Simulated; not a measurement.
# SrCu2Sb2: lattice vibrations and screening, part 3 of 4

Aim: for SrCu2Sb2, find the equilibrium cell, relax to small forces and stress, get the zone-centre modes and read the electric field gradients at the nuclei.

DFT LDA, scalar-relativistic, plane waves, PAW. Earlier steps stand in the parts before.

**5. Linear response at Γ**

Contents of input.yaml:

```yaml
crystal:
  lattice:
    - [4.4798696354, 0.0, 0.0]
    - [0.0, 4.4798696354, 0.0]
    - [0.0, 0.0, 10.4807712116]
  atoms:
    - { symbol: Sr, position: [0.5, 0.0, 0.2371505231] }
    - { symbol: Sr, position: [0.0, 0.5, 0.7628494769] }
    - { symbol: Cu, position: [0.5, 0.0, 0.6324164958] }
    - { symbol: Cu, position: [0.0, 0.0, 0.0] }
    - { symbol: Cu, position: [0.0, 0.5, 0.3675835042] }
    - { symbol: Cu, position: [0.5, 0.5, 0.0] }
    - { symbol: Sb, position: [0.0, 0.5, 0.1282614148] }
    - { symbol: Sb, position: [0.5, 0.5, 0.5] }
    - { symbol: Sb, position: [0.0, 0.0, 0.5] }
    - { symbol: Sb, position: [0.5, 0.0, 0.8717385852] }
basis:
  ecutwfc: 420
kpoints:
  mp_grid: { grid: [8, 8, 4] }
hamiltonian:
  xc: lda
scf:
  occupations: { method: fermi_dirac, width: 0.15 }
output:
  eigenvalues: true
phonons:
  method: dfpt
  eigenvectors: true
```

Run with:

```sh
dft run input.yaml --threads 2 --pin off --max-ram 6144MiB --backend cpu --events-out ev --progress --plain --runs-dir out
```

Standard output:

```text
Warning: RAYON_NUM_THREADS=2 ignored (pool sized by the plan → 2); use --threads N
band count auto-derived: 96 (N_el = 156.0; filled up to band 78; 94 by the electrons, moments and atoms)
zone centre: on kpoints.mp_grid the ground state, and the responses unless they are solved on pairs of k-points, stand on 75 of the mesh's 256 k-points, reduced under 4 symmetry operations, with k and −k counted as one. Each operation leaves every solved displacement unchanged or reverses it
Engine: dft, x86_64-unknown-linux-gnu
Pseudopotentials: kind: paw
Pseudopotential: Sr, paw, valence charge 10, recommended cutoff 420 eV (normal), Sr.paw
Pseudopotential: Cu, paw, valence charge 19, recommended cutoff 420 eV (normal), Cu.paw
Pseudopotential: Sb, paw, valence charge 15, recommended cutoff 420 eV (normal), Sb.paw
Functional definition: SPW92
  exchange = slater_x
  correlation = pw_c
Crystal: 10 atoms, lattice volume = 210.341 Å³
Basis set: ecut = 420 eV, 4155 PW (Γ), exchange–correlation on 60×60×144 points (8 copies of the dense FFT grid, shifted against one another)
Bands: 96, of which v1, the nominal top of the filled ones, is band 78 counted from 1 (77 counted from 0)
Symmetry: 16 space group operations
k-points: 75 of 256 (irreducible under 4 space group operations, time reversal used)
Non-local potential: Sr, projectors of the file, l = 0: 3, l = 1: 2, l = 2: 2
Non-local potential: Cu, projectors of the file, l = 0: 3, l = 1: 2, l = 2: 3, l = 3: 1
Non-local potential: Sb, projectors of the file, l = 0: 2, l = 1: 2, l = 2: 2, l = 3: 2
PAW form: soft (Blöchl's): semilocal exchange-correlation on the pseudo side does not see the compensation charge
PAW frozen core: Sr, regenerated for the run's functional, and the local potential with it (the file was generated under x = pbe(κ = 0.804, μ = 0.2195149727645171), c = pbe(β = 0.06672455060314922))
PAW frozen core: Cu, regenerated for the run's functional, and the local potential with it (the file was generated under x = pbe(κ = 0.804, μ = 0.2195149727645171), c = pbe(β = 0.06672455060314922))
PAW frozen core: Sb, regenerated for the run's functional, and the local potential with it (the file was generated under x = pbe(κ = 0.804, μ = 0.2195149727645171), c = pbe(β = 0.06672455060314922))
PAW one-centre angular grid: Sr, 110 points (default); XC on 64 Gauss nodes
PAW one-centre angular grid: Cu, 590 points (default); XC on 64 Gauss nodes
PAW one-centre angular grid: Sb, 590 points (default); XC on 64 Gauss nodes
Initial density: superposition of atomic densities (neutral atoms: chi_scale 0, normalization atom), corrected by the library's trained network
Initial wavefunctions: pseudopotential atomic-orbital guess
Functional: x = slater, c = lda
SCF iter   1: F=—  HF=-58459.596949 eV  |F-HF|=—  |Δ(HF+E_count)|=         —  Δρ=1.10e-2  dr2=1.18e-1  ethr=1.77e-3  ⟨swp⟩=8.9  Hψ=32857  notcnv=0  defer=44
preconditioner: auto → Kerker (q_TF=auto, 2.596 Å⁻¹)  [metal: Δε(μ)=0.014 eV  Ē_g=9.751 eV  σ=0.150 eV  W_gap=0.02  n_scr=56 (ndim 8)  ℏωp=22.9 eV  f_vac=0.000  D(μ)=2.72/eV (n_scr^D=16)]
SCF iter   2: F=—  HF=-58459.576512 eV  |F-HF|=—  |Δ(HF+E_count)|=   2.04e-2  Δρ=3.16e-3  dr2=1.54e-2  ethr=7.54e-5  ⟨swp⟩=2.0  Hψ=10653  notcnv=0  defer=52
SCF iter   3: F=—  HF=-58459.574409 eV  |F-HF|=—  |Δ(HF+E_count)|=   2.10e-3  Δρ=1.99e-3  dr2=7.54e-3  ethr=9.86e-6  ⟨swp⟩=2.0  Hψ=11490  notcnv=0  defer=52
SCF iter   4: F=—  HF=-58459.573409 eV  |F-HF|=—  |Δ(HF+E_count)|=   9.99e-4  Δρ=3.67e-4  dr2=1.41e-3  ethr=4.83e-6  ⟨swp⟩=1.0  Hψ=7015  notcnv=0  defer=52
SCF iter   5: F=—  HF=-58459.573310 eV  |F-HF|=—  |Δ(HF+E_count)|=   9.93e-5  Δρ=1.24e-4  dr2=2.92e-4  ethr=9.05e-7  ⟨swp⟩=1.0  Hψ=7016  notcnv=0  defer=52
SCF iter   6: F=—  HF=-58459.573277 eV  |F-HF|=—  |Δ(HF+E_count)|=   3.26e-5  Δρ=9.17e-5  dr2=3.38e-5  ethr=1.87e-7  ⟨swp⟩=2.0  Hψ=8204  notcnv=0  defer=52
SCF iter   7: F=—  HF=-58459.573287 eV  |F-HF|=—  |Δ(HF+E_count)|=   9.21e-6  Δρ=9.40e-5  dr2=1.32e-5  ethr=2.17e-8  ⟨swp⟩=2.0  Hψ=12724  notcnv=0  defer=52
SCF iter   8: F=—  HF=-58459.573278 eV  |F-HF|=—  |Δ(HF+E_count)|=   8.49e-6  Δρ=2.80e-5  dr2=3.07e-6  ethr=8.47e-9  ⟨swp⟩=2.1  Hψ=12577  notcnv=0  defer=52
SCF iter   9: F=—  HF=-58459.573278 eV  |F-HF|=—  |Δ(HF+E_count)|=   2.77e-7  Δρ=6.81e-6  dr2=2.85e-7  ethr=1.97e-9  ⟨swp⟩=2.1  Hψ=8398  notcnv=0  defer=52
SCF iter  10: F=—  HF=-58459.573278 eV  |F-HF|=—  |Δ(HF+E_count)|=   1.99e-8  Δρ=2.66e-6  dr2=3.75e-8  ethr=1.83e-10  ⟨swp⟩=2.5  Hψ=10544  notcnv=0  defer=52
SCF iter  11: F=—  HF=-58459.573278 eV  |F-HF|=—  |Δ(HF+E_count)|=   6.56e-9  Δρ=9.80e-7  dr2=6.83e-9  ethr=2.40e-11  ⟨swp⟩=2.0  Hψ=10435  notcnv=0  defer=52
SCF iter  12: F=—  HF=-58459.573278 eV  |F-HF|=—  |Δ(HF+E_count)|=   1.13e-9  Δρ=1.03e-6  dr2=2.51e-9  ethr=4.38e-12  ⟨swp⟩=2.0  Hψ=10775  notcnv=0  defer=52
SCF iter  13: F=—  HF=-58459.573278 eV  |F-HF|=—  |Δ(HF+E_count)|=  4.87e-10  Δρ=2.67e-7  dr2=1.98e-10  ethr=1.61e-12  ⟨swp⟩=2.0  Hψ=9093  notcnv=0  defer=52
SCF iter  14: F=—  HF=-58459.573278 eV  |F-HF|=—  |Δ(HF+E_count)|=  2.91e-11  Δρ=8.81e-8  dr2=3.22e-11  ethr=1.00e-12  ⟨swp⟩=1.0  Hψ=7015  notcnv=0  defer=52
SCF iter  15: F=-58459.573278 eV  HF=-58459.573278 eV  |F-HF|=1.46e-11  |Δ(HF+E_count)|=  1.46e-11  Δρ=2.60e-8  dr2=2.58e-12  ethr=1.00e-12  ⟨swp⟩=11.5  Hψ=38627  notcnv=0
SCF 1 converged in 15 iterations: F = -58459.573278 eV  dr2 = 2.58e-12
DFPT response loops at Γ: preconditioner auto → Kerker (q_TF=auto, 2.596 Å⁻¹) (partly filled bands, converged f_vac=0.000); β = 1.00, the filter's whole step (`scf.mixing.beta` (0.50) is not read by the response loops under this deck's `scf.mixing.preconditioner`; to damp them name `kerker` or `kerker_dos`, under which they read `scf.mixing.beta`, and type it under 1.00, their step now; both keys bind the ground state too); Broyden in place of MSR1
SCF converged after 15 iterations
Free energy (F): -58459.573278 eV
Harris-Foulkes:  -58459.573278 eV  (|F-HF|=1.46e-11)
Internal energy: -58459.371122 eV  (E = F + TS)
E sigma→0 (E₀):  -58459.472200 eV
Entropy (-TS):   -0.202155 eV (-20.216 meV/atom)
Fermi energy:    12.449743 eV
--- Per-component energies (eV) ---
  E_band       = -2418.380036
  E_kinetic    = 2541.281391
  E_local      = -29012.712515  (includes V_loc(G=0)·N_el)
  E_nonlocal   = 3470.476781
  E_hartree    = 12836.461530
  E_xc         = -1256.878236
  E_vxc        = -1183.062188  (∫ρ·V_xc dr)
  E_paw        = -29290.686045  (= ΣΔE_a)
  E_vpaw       = -3907.287478  (= ΣTr[D̂ρ^β])
  E_aug_tail   = 0.000893  (compensation charges beyond the density's cutoff)
  E_ewald      = -17751.937126
  E_core_change = 4.622205  (= ΣΔE_core)
  E_smearing   = -0.202155  (= −TS)
  E_closure    = -0.000000  (closes the sum)
  Σ components = -58459.573278   (vs F -58459.573278, Δ=0.00e0)
--- Band table (eV; the first three rows and the last of 75) ---
  k-point 0: bands = ["-99.9628", "-99.9628", "-99.5940", "-99.5937", "-57.8063", "-57.8063", "-57.7739", "-57.7739", "-57.7739", "-57.7739", "-57.4324", "-57.4318", "-57.4158", "-57.4158", "-57.4123", "-57.4123", "-22.8996", "-22.8994", "-16.7609", "-16.7133", "-16.6216", "-16.5908", "-16.5908", "-16.5690", "-16.5498", "-16.5498", "-16.5482", "-16.4893", "-16.1418", "-16.1394", "-16.1370", "-16.1370", "-16.1367", "-16.1338", "-16.1319", "-16.1319", "-16.1270", "-16.1230", "-5.0889", "-5.0433", "-4.9570", "-4.9570", "-4.9543", "-4.9543", "0.0211", "1.5229", "2.6258", "4.8386", "6.7077", "7.2510", "7.3503", "7.3503", "8.0975", "8.3455", "8.4618", "8.4618", "8.8452", "8.8452", "8.8456", "8.9178", "8.9338", "8.9948", "8.9948", "9.0009", "9.3473", "9.4530", "9.5398", "9.7461", "9.7968", "9.8666", "9.8788", "9.8788", "10.3715", "10.3715", "12.4112", "12.5095", "12.7283", "12.8308", "12.8308", "12.9713", "14.3411", "14.6080", "14.6080", "14.6136", "14.7846", "15.0681", "15.0681", "16.0137", "16.2776", "16.3182", "16.7451", "16.8493", "16.9805", "16.9805", "17.2672", "18.2519"]
  k-point 1: bands = ["-99.9628", "-99.9628", "-99.5940", "-99.5937", "-57.8063", "-57.8063", "-57.7739", "-57.7739", "-57.7739", "-57.7739", "-57.4324", "-57.4318", "-57.4158", "-57.4158", "-57.4123", "-57.4123", "-22.8996", "-22.8994", "-16.7609", "-16.7133", "-16.6216", "-16.5908", "-16.5908", "-16.5690", "-16.5498", "-16.5498", "-16.5482", "-16.4893", "-16.1418", "-16.1394", "-16.1370", "-16.1370", "-16.1367", "-16.1338", "-16.1319", "-16.1319", "-16.1270", "-16.1230", "-5.0824", "-5.0501", "-4.9566", "-4.9566", "-4.9547", "-4.9547", "0.0350", "1.4676", "2.6865", "4.8387", "6.5172", "7.3503", "7.3503", "7.4729", "8.0442", "8.3402", "8.4856", "8.4856", "8.7563", "8.7563", "8.8463", "8.9234", "8.9321", "9.0018", "9.0716", "9.0716", "9.2956", "9.3541", "9.5398", "9.7955", "9.8666", "9.8948", "9.8948", "10.1501", "10.3195", "10.3195", "12.0615", "12.2370", "12.8578", "12.9621", "12.9621", "12.9999", "14.2282", "14.3452", "14.3937", "14.3937", "15.0182", "15.1019", "15.1019", "16.2791", "16.3163", "16.6580", "16.6623", "16.8956", "16.8956", "17.0368", "17.8097", "18.2342"]
  k-point 2: bands = ["-99.9628", "-99.9628", "-99.5940", "-99.5937", "-57.8063", "-57.8063", "-57.7739", "-57.7739", "-57.7739", "-57.7739", "-57.4324", "-57.4318", "-57.4158", "-57.4158", "-57.4123", "-57.4123", "-22.8995", "-22.8994", "-16.7609", "-16.7133", "-16.6216", "-16.5908", "-16.5908", "-16.5690", "-16.5498", "-16.5498", "-16.5482", "-16.4893", "-16.1418", "-16.1394", "-16.1370", "-16.1370", "-16.1367", "-16.1338", "-16.1319", "-16.1319", "-16.1270", "-16.1230", "-5.0670", "-5.0658", "-4.9558", "-4.9558", "-4.9556", "-4.9556", "0.0496", "1.4157", "2.7437", "4.8389", "6.3837", "7.3502", "7.3502", "7.6794", "7.9475", "8.3350", "8.5210", "8.5210", "8.6824", "8.6824", "8.8471", "8.9300", "8.9304", "9.0027", "9.1221", "9.1221", "9.2180", "9.3608", "9.5398", "9.7942", "9.8666", "9.9165", "9.9165", "10.2627", "10.2627", "10.7491", "11.2630", "12.1691", "13.0688", "13.1305", "13.1305", "13.3386", "13.5836", "14.1062", "14.1477", "14.1477", "15.1562", "15.1562", "15.5845", "16.2808", "16.3142", "16.5820", "16.7416", "16.7416", "17.2855", "17.4278", "17.9399", "18.5121"]
  k-point 74: bands = ["-99.9628", "-99.9628", "-99.5939", "-99.5939", "-57.8063", "-57.8063", "-57.7739", "-57.7739", "-57.7739", "-57.7739", "-57.4321", "-57.4321", "-57.4161", "-57.4161", "-57.4120", "-57.4120", "-22.8936", "-22.8936", "-16.6811", "-16.6811", "-16.6623", "-16.6623", "-16.5966", "-16.5966", "-16.5467", "-16.5467", "-16.5034", "-16.5034", "-16.1397", "-16.1397", "-16.1391", "-16.1391", "-16.1324", "-16.1324", "-16.1301", "-16.1301", "-16.1254", "-16.1254", "-5.0409", "-5.0409", "-5.0396", "-5.0396", "-5.0223", "-5.0223", "2.5116", "2.5116", "2.7132", "2.7132", "5.7311", "5.7311", "6.9686", "6.9686", "8.5730", "8.5730", "8.7164", "8.7164", "8.8189", "8.8189", "8.8759", "8.8759", "8.9894", "8.9894", "9.1701", "9.1701", "9.1953", "9.1953", "9.2032", "9.2032", "9.4565", "9.4565", "9.6232", "9.6232", "9.6550", "9.6550", "10.1036", "10.1036", "10.4626", "10.4626", "13.6052", "13.6052", "15.5185", "15.5185", "16.5901", "16.5901", "16.8246", "16.8246", "17.0702", "17.0702", "17.4850", "17.4850", "18.2201", "18.2201", "18.4306", "18.4306", "18.6818", "18.6818"]
--- Phonons (Γ-DFPT): 10 representative perturbations + reference, on 75 of 256 k-points (Σ response iterations 43) ---
  k mesh reduced under 4 symmetry operations, with k and −k counted as one. Each operation leaves every solved displacement unchanged or reverses it
  ASR residual: 1.039e-3 → 0.000e0 eV/Å²; symmetrization residual: 3.344e-5 eV/Å²
  ASR residual per site (eV/Å²): 3.16e-4 3.16e-4 5.95e-4 1.04e-3 5.95e-4 1.04e-3 6.49e-5 5.49e-5 5.49e-5 6.49e-5
  Γ frequencies (cm⁻¹): -29.48 -29.48 0.00 0.00 0.00 52.95 52.95 88.58 88.58 97.09 99.05 99.05 100.83 109.97 111.86 111.86 113.12 127.89 130.63 141.28 141.28 158.42 158.42 161.96 172.19 172.19 178.60 178.60 209.40 209.53
  non-analytic LO–TO correction: not included (Born effective charges unavailable; polar crystals: no LO–TO splitting at Γ)
```

Wall time 36 min (2 threads of Intel Xeon at 2.50GHz (Skylake/Cascade Lake), shared host); peak memory 3.7 GiB.

Optical levels at the zone centre, without the three acoustic modes (i: imaginary):

| cm⁻¹ | meV | modes |
| --- | --- | --- |
| 29i | 3.7i | 2 |
| 53 | 6.6 | 2 |
| 89 | 11.0 | 2 |
| 97 | 12.0 | 1 |
| 99 | 12.3 | 2 |
| 101 | 12.5 | 1 |
| 110 | 13.6 | 1 |
| 112 | 13.9 | 2 |
| 113 | 14.0 | 1 |
| 128 | 15.9 | 1 |
| 131 | 16.2 | 1 |
| 141 | 17.5 | 2 |
| 158 | 19.6 | 2 |
| 162 | 20.1 | 1 |
| 172 | 21.3 | 2 |
| 179 | 22.1 | 2 |
| 209 | 26.0 | 1 |
| 210 | 26.0 | 1 |

Displacements in the most unstable mode (29i cm⁻¹), eigenvector over the root of the mass, scaled so that the longest move is 1. It is one member of a degenerate level, so its direction within the level is arbitrary.

| atom | x | y | z |
| --- | --- | --- | --- |
| Sr1 | -0.25 | 0.01 | 0.00 |
| Sr2 | 0.25 | -0.01 | 0.00 |
| Cu3 | 0.01 | 0.00 | 0.00 |
| Cu4 | 1.00 | 0.05 | 0.00 |
| Cu5 | -0.01 | 0.00 | 0.00 |
| Cu6 | -1.00 | -0.05 | 0.00 |
| Sb7 | -0.76 | 0.04 | 0.00 |
| Sb8 | 0.01 | 0.00 | 0.00 |
| Sb9 | -0.01 | 0.00 | 0.00 |
| Sb10 | 0.76 | -0.04 | 0.00 |

Displacements in the highest mode (210 cm⁻¹), eigenvector over the root of the mass, scaled so that the longest move is 1.

| atom | x | y | z |
| --- | --- | --- | --- |
| Sr1 | 0.00 | 0.00 | 0.05 |
| Sr2 | 0.00 | 0.00 | 0.05 |
| Cu3 | 0.00 | 0.00 | 1.00 |
| Cu4 | 0.00 | 0.00 | 0.19 |
| Cu5 | 0.00 | 0.00 | 1.00 |
| Cu6 | 0.00 | 0.00 | 0.19 |
| Sb7 | 0.00 | 0.00 | -0.46 |
| Sb8 | 0.00 | 0.00 | -0.20 |
| Sb9 | 0.00 | 0.00 | -0.20 |
| Sb10 | 0.00 | 0.00 | -0.46 |

[end of part 3 of 4]
